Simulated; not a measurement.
# SrMn3Cd: one candidate of a structure search, part 2 of 2

Where does this trial cell of SrMn3Cd go when cell and atoms are let free?

DFT PBE, scalar-relativistic, plane waves, PAW.

## (4) Final relaxation

The end of the coarse run is made exact in the group found at a tolerance of 0.06 Å and reduced to its primitive cell.

File input.yaml:

```yaml
crystal:
  lattice:
    - [5.1180212728, 0.0, 0.0]
    - [0.0, 5.1180212728, 0.0]
    - [0.0, 0.0, 5.1180212728]
  atoms:
    - { symbol: Sr, position: [0.0, 0.0, 0.0] }
    - { symbol: Mn, position: [0.0, 0.5, 0.5], spin: 4.3 }
    - { symbol: Mn, position: [0.5, 0.0, 0.5], spin: 4.3 }
    - { symbol: Mn, position: [0.5, 0.5, 0.0], spin: 4.3 }
    - { symbol: Cd, position: [0.5, 0.5, 0.5] }
basis:
  ecutwfc: 420
kpoints:
  mp_grid: { grid: [8, 8, 8] }
hamiltonian:
  xc: pbe
scf:
  occupations: { method: gaussian, width: 0.1 }
output:
  forces: true
  stress: true
  eigenvalues: true
  populations: true
magnetization:
  spin_polarized: true
relax:
  adjacent_minimum: "off"
  f_tol: 0.01
  max_steps: 80
  cell: { stress_tol: 0.05 }
```

Run with:

```sh
$ dft run input.yaml --threads 1 --pin off --max-ram 2560MiB --backend cpu --events-out ev --progress --plain --runs-dir out
```

What it wrote:

```text
Warning: RAYON_NUM_THREADS=1 ignored (pool sized by the plan → 1); use --threads N
Engine: dft, x86_64-unknown-linux-gnu
Pseudopotentials: kind: paw
Pseudopotential: Sr, paw, valence charge 10, recommended cutoff 420 eV (normal), Sr.paw
Pseudopotential: Mn, paw, valence charge 15, recommended cutoff 420 eV (normal), Mn.paw
Pseudopotential: Cd, paw, valence charge 20, recommended cutoff 420 eV (normal), Cd.paw
Functional definition: PBE
  parameter kappa = 0.804
  parameter beta = 0.06672455060314922
  exchange = pbe_x(kappa = kappa, mu = beta*pi^2/3)
  correlation = pbe_c(beta = beta)
Crystal: 5 atoms, lattice volume = 134.062 Å³
Basis set: ecut = 420 eV, 2601 PW (Γ), exchange–correlation on 72×72×72 points (8 copies of the dense FFT grid, shifted against one another)
Bands: 53, of which v1, the nominal top of the filled ones, is band 38 counted from 1 (37 counted from 0)
Symmetry: 48 space group operations
Space group: Pm-3m (ITA 221), of the structure as read, at distance tolerance 5.1e-5 Å
Magnetic group: BNS 221.92 (UNI 1594), of the structure as read, at distance tolerance 5.1e-5 Å
k-points: 35 of 512
Non-local potential: Sr, projectors of the file, l = 0: 3, l = 1: 2, l = 2: 2
Non-local potential: Mn, projectors of the file, l = 0: 3, l = 1: 2, l = 2: 3, l = 3: 1
Non-local potential: Cd, projectors of the file, l = 0: 3, l = 1: 2, l = 2: 2, l = 3: 1
PAW form: soft (Blöchl's): semilocal exchange-correlation on the pseudo side does not see the compensation charge
PAW one-centre angular grid: Sr, 110 points (default); XC on 64 Gauss nodes
PAW one-centre angular grid: Mn, 590 points (default); XC on 64 Gauss nodes
PAW one-centre angular grid: Cd, 590 points (default); XC on 64 Gauss nodes
Initial density: superposition of atomic densities (chi_scale 0.1, normalization cell, long waves kept (reshape's long-wave potential 0.00 eV rms))
Starting moments: Σ|m| = 12.9 μB on 3 of 5 sites
Initial wavefunctions: pseudopotential atomic-orbital guess
Functional: x = pbe(κ = 0.804, μ = 0.2195149727645171), c = pbe(β = 0.06672455060314922)
SCF iter   1: F=—  HF=-23490.483255 eV  |F-HF|=—  |Δ(HF+E_count)|=         —  Δρ=2.58e-2 (↑2.03e-2 ↓2.58e-2)  dr2=3.17e0  dr2_m=1.18e-1  M=13.026 μB ∫|m|=13.355 μB  β_m=0.30  ethr=3.10e-3  ⟨swp⟩=9.1  Hψ=16362  notcnv=0  defer=9
Mixer restart at iter 1: flushing history
preconditioner: auto → Kerker (q_TF=auto, 2.477 Å⁻¹)  [metal: Δε(μ)=0.005 eV  Ē_g=8.393 eV  σ=0.100 eV  W_gap=0.03  n_scr=32 (ndim 8)  ℏωp=20.5 eV  f_vac=0.000  D(μ)=5.09/eV (n_scr^D=32)]
spin=Collinear: Kerker preconditioning applied to the charge; magnetization (m = ρ↑ − ρ↓) channel mixes plain (no charge-response kernel on spin).
SCF iter   2: F=—  HF=-23490.297534 eV  |F-HF|=—  |Δ(HF+E_count)|=   1.86e-1  Δρ=1.42e-2 (↑1.28e-2 ↓1.42e-2)  dr2=1.14e0  dr2_m=5.74e-2  M=12.931 μB ∫|m|=13.319 μB  β_m=0.50  ethr=3.10e-3  ⟨swp⟩=2.0  Hψ=6089  notcnv=0  defer=216
SCF iter   3: F=—  HF=-23490.546223 eV  |F-HF|=—  |Δ(HF+E_count)|=   2.49e-1  Δρ=5.10e-3 (↑4.15e-3 ↓5.10e-3)  dr2=1.04e-1  dr2_m=3.76e-3  M=12.710 μB ∫|m|=13.244 μB  β_m=0.69  ethr=1.53e-3  ⟨swp⟩=2.6  Hψ=6041  notcnv=0  defer=334
SCF iter   4: F=—  HF=-23490.657418 eV  |F-HF|=—  |Δ(HF+E_count)|=         —  Δρ=4.00e-3 (↑2.05e-3 ↓4.00e-3)  dr2=1.95e-2  dr2_m=8.37e-3  M=12.500 μB ∫|m|=13.140 μB  β_m=0.69  ethr=1.38e-4  ⟨swp⟩=2.2  Hψ=6251  notcnv=0  defer=337
Mixer restart at iter 4: flushing history
SCF iter   5: F=—  HF=-23490.661140 eV  |F-HF|=—  |Δ(HF+E_count)|=   3.72e-3  Δρ=1.94e-3 (↑1.94e-3 ↓1.62e-3)  dr2=3.23e-3  dr2_m=2.96e-3  M=12.465 μB ∫|m|=13.129 μB  β_m=0.84  ethr=2.60e-5  ⟨swp⟩=2.0  Hψ=4654  notcnv=0  defer=337
SCF iter   6: F=—  HF=-23490.662349 eV  |F-HF|=—  |Δ(HF+E_count)|=   1.21e-3  Δρ=1.12e-3 (↑1.12e-3 ↓5.85e-4)  dr2=3.42e-3  dr2_m=1.18e-4  M=12.436 μB ∫|m|=13.127 μB  β_m=0.69  ethr=4.31e-6  ⟨swp⟩=2.0  Hψ=6426  notcnv=0  defer=337
SCF iter   7: F=—  HF=-23490.661234 eV  |F-HF|=—  |Δ(HF+E_count)|=   1.11e-3  Δρ=2.92e-4 (↑2.56e-4 ↓2.92e-4)  dr2=3.06e-4  dr2_m=3.62e-6  M=12.435 μB ∫|m|=13.129 μB  β_m=0.85  ethr=4.31e-6  ⟨swp⟩=2.0  Hψ=6339  notcnv=0  defer=337
SCF iter   8: F=—  HF=-23490.661329 eV  |F-HF|=—  |Δ(HF+E_count)|=   9.44e-5  Δρ=7.98e-5 (↑7.86e-5 ↓7.98e-5)  dr2=3.72e-5  dr2_m=6.00e-7  M=12.435 μB ∫|m|=13.132 μB  β_m=0.80  ethr=4.08e-7  ⟨swp⟩=2.2  Hψ=5203  notcnv=0  defer=337
SCF iter   9: F=—  HF=-23490.661327 eV  |F-HF|=—  |Δ(HF+E_count)|=   1.66e-6  Δρ=5.00e-5 (↑4.78e-5 ↓5.00e-5)  dr2=1.40e-5  dr2_m=1.68e-7  M=12.433 μB ∫|m|=13.133 μB  β_m=0.90  ethr=4.96e-8  ⟨swp⟩=2.0  Hψ=5647  notcnv=0  defer=337
SCF iter  10: F=—  HF=-23490.661327 eV  |F-HF|=—  |Δ(HF+E_count)|=   3.98e-7  Δρ=1.24e-5 (↑8.88e-6 ↓1.24e-5)  dr2=5.86e-7  dr2_m=3.73e-8  M=12.432 μB ∫|m|=13.133 μB  β_m=0.95  ethr=1.87e-8  ⟨swp⟩=2.0  Hψ=4563  notcnv=0  defer=337
SCF iter  11: F=—  HF=-23490.661327 eV  |F-HF|=—  |Δ(HF+E_count)|=   3.58e-8  Δρ=3.43e-6 (↑2.44e-6 ↓3.43e-6)  dr2=8.05e-8  dr2_m=1.09e-9  M=12.432 μB ∫|m|=13.133 μB  β_m=0.97  ethr=7.81e-10  ⟨swp⟩=2.0  Hψ=6106  notcnv=0  defer=337
SCF iter  12: F=-23490.661327 eV  HF=-23490.661327 eV  |F-HF|=1.29e-8  |Δ(HF+E_count)|=   1.27e-8  Δρ=2.09e-6 (↑1.19e-6 ↓2.09e-6)  dr2=1.87e-8  dr2_m=4.98e-10  M=12.432 μB ∫|m|=13.133 μB  ethr=1.07e-10  ⟨swp⟩=9.0  Hψ=15647  notcnv=0
SCF 1 converged in 12 iterations: F = -23490.661327 eV  dr2 = 1.87e-8
relax step   1: F+E_penalty+E_count = -23490.66132733 eV  Δ(F+E_penalty+E_count) = +0.000e0 eV  max|allowed force component| = 5.314e-29 eV/Å  Δτ_max = 0.0000 Å  P = +0.404 GPa  Ω = 134.062 Å³  (12 SCF iters, dr2 threshold 1.00e-7 eV, accepted)
[... 16 lines left out ...]
relax step   2: F+E_penalty+E_count = -23490.66279881 eV  Δ(F+E_penalty+E_count) = -1.471e-3 eV  max|allowed force component| = 3.038e-29 eV/Å  Δτ_max = 0.0000 Å  P = +0.083 GPa  Ω = 135.201 Å³  energy of the carried Pulay correction = -2.512e-4 eV  (8 SCF iters, dr2 threshold 4.07e-7 eV, accepted)
[... 13 lines left out ...]
relax step   3: F+E_penalty+E_count = -23490.66281196 eV  Δ(F+E_penalty+E_count) = -1.315e-5 eV  max|allowed force component| = 1.098e-29 eV/Å  Δτ_max = 0.0000 Å  P = +0.001 GPa  Ω = 135.500 Å³  energy of the carried Pulay correction = -3.170e-4 eV  (8 SCF iters, dr2 threshold 1.74e-8 eV, accepted)
[... 15 lines left out ...]
relax step   4: F+E_penalty+E_count = -23490.66312233 eV  Δ(F+E_penalty+E_count) = -3.104e-4 eV  max|allowed force component| = 3.476e-29 eV/Å  Δτ_max = 0.0000 Å  P = +0.000 GPa  Ω = 135.500 Å³  stress off target by 8.33e-5 GPa  SCF on the basis re-selected at this cell (its energy is not comparable with the rows above)  (9 SCF iters)
basis re-selected at this cell: Δ(F+E_penalty+E_count) = -3.104e-4 eV, ΔP = -0.001 GPa vs the last step (what re-selecting the basis moved, of the pressure what is left beyond the Pulay correction that the steps carried, after the strain that the cell walked since its last selection, with what the two solves' SCF thresholds leave and, on support functions, any second-order correction that the steps lacked; it is no measure of the basis error at this ecutwfc). This SCF's stress stands 8.33e-5 GPa from its target on what of the cell is left free (relax.cell.stress_tol is 5.00e-2 GPa) and its largest allowed force component is 3.48e-29 eV/Å (relax.f_tol is 1.00e-2 eV/Å): within both
SCF converged after 9 iterations
Magnetization: 12.4735 μB (43.7368 up, 31.2632 down)
Absolute magnetization: 13.1760 μB (∫|ρ↑−ρ↓|, with the PAW one-centre terms)
Spin contamination: 0.5358 ħ² per cell (⟨S²⟩ above its minimum at these occupations)
Per-site moments (μB) at R_I (Å): [(-0.08489290919525674, 1.4981513827043793), (3.952048157349514, 1.0593530019542692), (3.952048157349514, 1.0593530019542692), (3.952048157349514, 1.0593530019542692), (0.007851128919353445, 1.0593530019542692)]
Free energy (F): -23490.663122 eV
Harris-Foulkes:  -23490.663122 eV  (|F-HF|=3.64e-12)
Internal energy: -23490.631642 eV  (E = F + TS)
E sigma→0 (E₀):  -23490.647382 eV
Entropy (-TS):   -0.031480 eV (-6.296 meV/atom)
Fermi energy:    8.685063 eV
--- Per-component energies (eV) ---
  E_band       = -1612.801089
  E_kinetic    = 1642.954637
  E_local      = -13152.697270  (includes V_loc(G=0)·N_el)
  E_nonlocal   = 986.777009
  E_hartree    = 5607.388802
  E_xc         = -680.358878
  E_vxc        = -805.693331  (∫ρ·V_xc dr)
  E_paw        = -10692.499238  (= ΣΔE_a)
  E_vpaw       = -1498.919629  (= ΣTr[D̂ρ^β])
  E_aug_tail   = -0.000017  (compensation charges beyond the density's cutoff)
  E_ewald      = -7202.196686
  E_smearing   = -0.031480  (= −TS)
  E_closure    = 0.000000  (closes the sum)
  Σ components = -23490.663122   (vs F -23490.663122, Δ=0.00e0)
--- Forces (eV/Å), atoms counted from 1 ---
  atom   1  Sr     0.00000000     0.00000000    -0.00000000
  atom   2  Mn     0.00000000    -0.00000000     0.00000000
  atom   3  Mn     0.00000000    -0.00000000    -0.00000000
  atom   4  Mn     0.00000000     0.00000000    -0.00000000
  atom   5  Cd     0.00000000     0.00000000    -0.00000000
  max |Σ_I F_I| component: 5.50e-29 eV/Å
--- Stress (GPa, compression-positive) ---
        0.000083       0.000000      -0.000000
        0.000000       0.000083       0.000000
       -0.000000       0.000000       0.000083
  P = ⅓ Tr σ = 0.0001 GPa (0.001 kbar)
--- Band table (eV; the first three rows and the last of 70) ---
  k-point 0 ↑: bands = ["-94.3471", "-72.8202", "-72.8196", "-72.8196", "-55.3764", "-55.3764", "-55.3764", "-41.6181", "-41.6181", "-41.6181", "-41.6174", "-41.6174", "-41.6174", "-41.4830", "-41.4830", "-41.4830", "-27.1141", "-9.0956", "-9.0956", "-9.0956", "-0.6510", "-0.6510", "-0.2545", "-0.2545", "-0.2545", "1.8994", "5.0670", "5.5423", "5.5423", "5.7030", "5.7030", "5.7030", "6.0109", "6.0109", "6.0109", "6.3651", "6.3930", "6.3930", "6.3930", "6.5521", "6.5521", "8.2692", "8.2692", "8.2692", "9.4181", "9.4181", "11.6407", "12.6307", "12.6307", "12.6307", "13.6383", "13.6383", "13.6383"]
[... 3 lines left out ...]
--- Relaxed structure (3 steps of the walk, 3 accepted, 1 SCFs on fresh bases) ---
  F+E_penalty+E_count = -23490.66312233 eV   max|allowed force component| = 3.476e-29 eV/Å   (the final SCF, on the basis selected at the relaxed cell)
  cell:  # Å, volume = 135.5003 Å³
    - [5.136256979172214, -2.2469182684517753e-34, -6.419766481290786e-35]
    - [-9.62964972193618e-35, 5.136256979172214, 0.0]
    - [9.62964972193618e-35, 0.0, 5.136256979172214]
  atoms:
    - { symbol: Sr, position: [2.242142416728176e-35, -5.536759027225167e-36, -3.919829399753131e-37] }
    - { symbol: Mn, position: [-7.369279271613234e-36, 0.5, 0.5] }
    - { symbol: Mn, position: [0.5, 1.3229424223841708e-36, 0.5] }
    - { symbol: Mn, position: [0.5, 0.5, -1.959914699956421e-37] }
    - { symbol: Cd, position: [0.5, 0.5, 0.5] }
--- Löwdin populations: 5 sites ---
  site symbol       q [e]    m [muB]
     0     Sr      9.0559    -0.1187
     1     Mn     14.9033     4.3330
     2     Mn     14.9033     4.3330
     3     Mn     14.9033     4.3330
     4     Cd     19.2861    -0.0017
  spilling = 0.025973 (of n_electrons = 75.000000)
```

It took 5.3 min on 1 thread of Intel Xeon at 2.50GHz (Skylake/Cascade Lake), shared host; peak memory 0.7 GiB.

Relaxation path:

| step | E - E(step 1) (eV/cell) | largest force component (eV/Å) | pressure (GPa) | volume (Å³) |
| --- | --- | --- | --- | --- |
| 1 | 0.0000 | 0.0000 | 0.40 | 134.06 |
| 2 | -0.0015 | 0.0000 | 0.08 | 135.20 |
| 3 | -0.0015 | 0.0000 | 0.00 | 135.50 |
| 4 | -0.0018 | 0.0000 | 0.00 | 135.50 |

Step 1 is the start. Step 4 repeats the geometry before it on a plane-wave basis chosen anew for that cell, so its energy need not be comparable with the rows above.

|  | before | after | change |
| --- | --- | --- | --- |
| a (Å) | 5.118 | 5.136 | +0.4 % |
| b (Å) | 5.118 | 5.136 | +0.4 % |
| c (Å) | 5.118 | 5.136 | +0.4 % |
| volume (Å³/atom) | 26.81 | 27.10 | +1.1 % |
| shortest distance (Å) | 2.559 | 2.568 | +0.4 % |
| space group (0.01 Å) | Pm-3m | Pm-3m | same |

Forces and stress were held to the start's 48 operations: a distortion of lower symmetry was not tested.

Per atom:

| atom | moment in the atom's sphere (μB) | Löwdin electrons |
| --- | --- | --- |
| Sr1 | -0.08 | 9.06 |
| Mn2 | 3.95 | 14.90 |
| Mn3 | 3.95 | 14.90 |
| Mn4 | 3.95 | 14.90 |
| Cd5 | 0.01 | 19.29 |

The Löwdin counts miss 1.95 of the 75 electrons, which the atomic orbitals do not span, so they are no charges.

## (5) Summary of results

What follows sums up all 2 parts. Changes of volume or cell count from the first structure of part 1.

| quantity | value |
| --- | --- |
| symmetry at the end (tolerance 0.05 Å) | space group Pm-3m (No. 221) |
| conventional cell | a = 5.136 Å, b = 5.136 Å, c = 5.136 Å, α = 90.00°, β = 90.00°, γ = 90.00° |
| volume | 27.10 Å³/atom |
| energy over the elements | +0.92 eV/atom |
| gap on the mesh | none (metal) |
| total moment | 12.47 μB/cell |

What this shows: The space group Pm-3m (No. 221) is kept, and the volume per atom grows by 28.2 % from the first guess. With a positive formation energy it can't be a ground state. No finished test with a distortion of lower symmetry is shown, so the end may be a saddle point. Other magnetic orders were not searched.
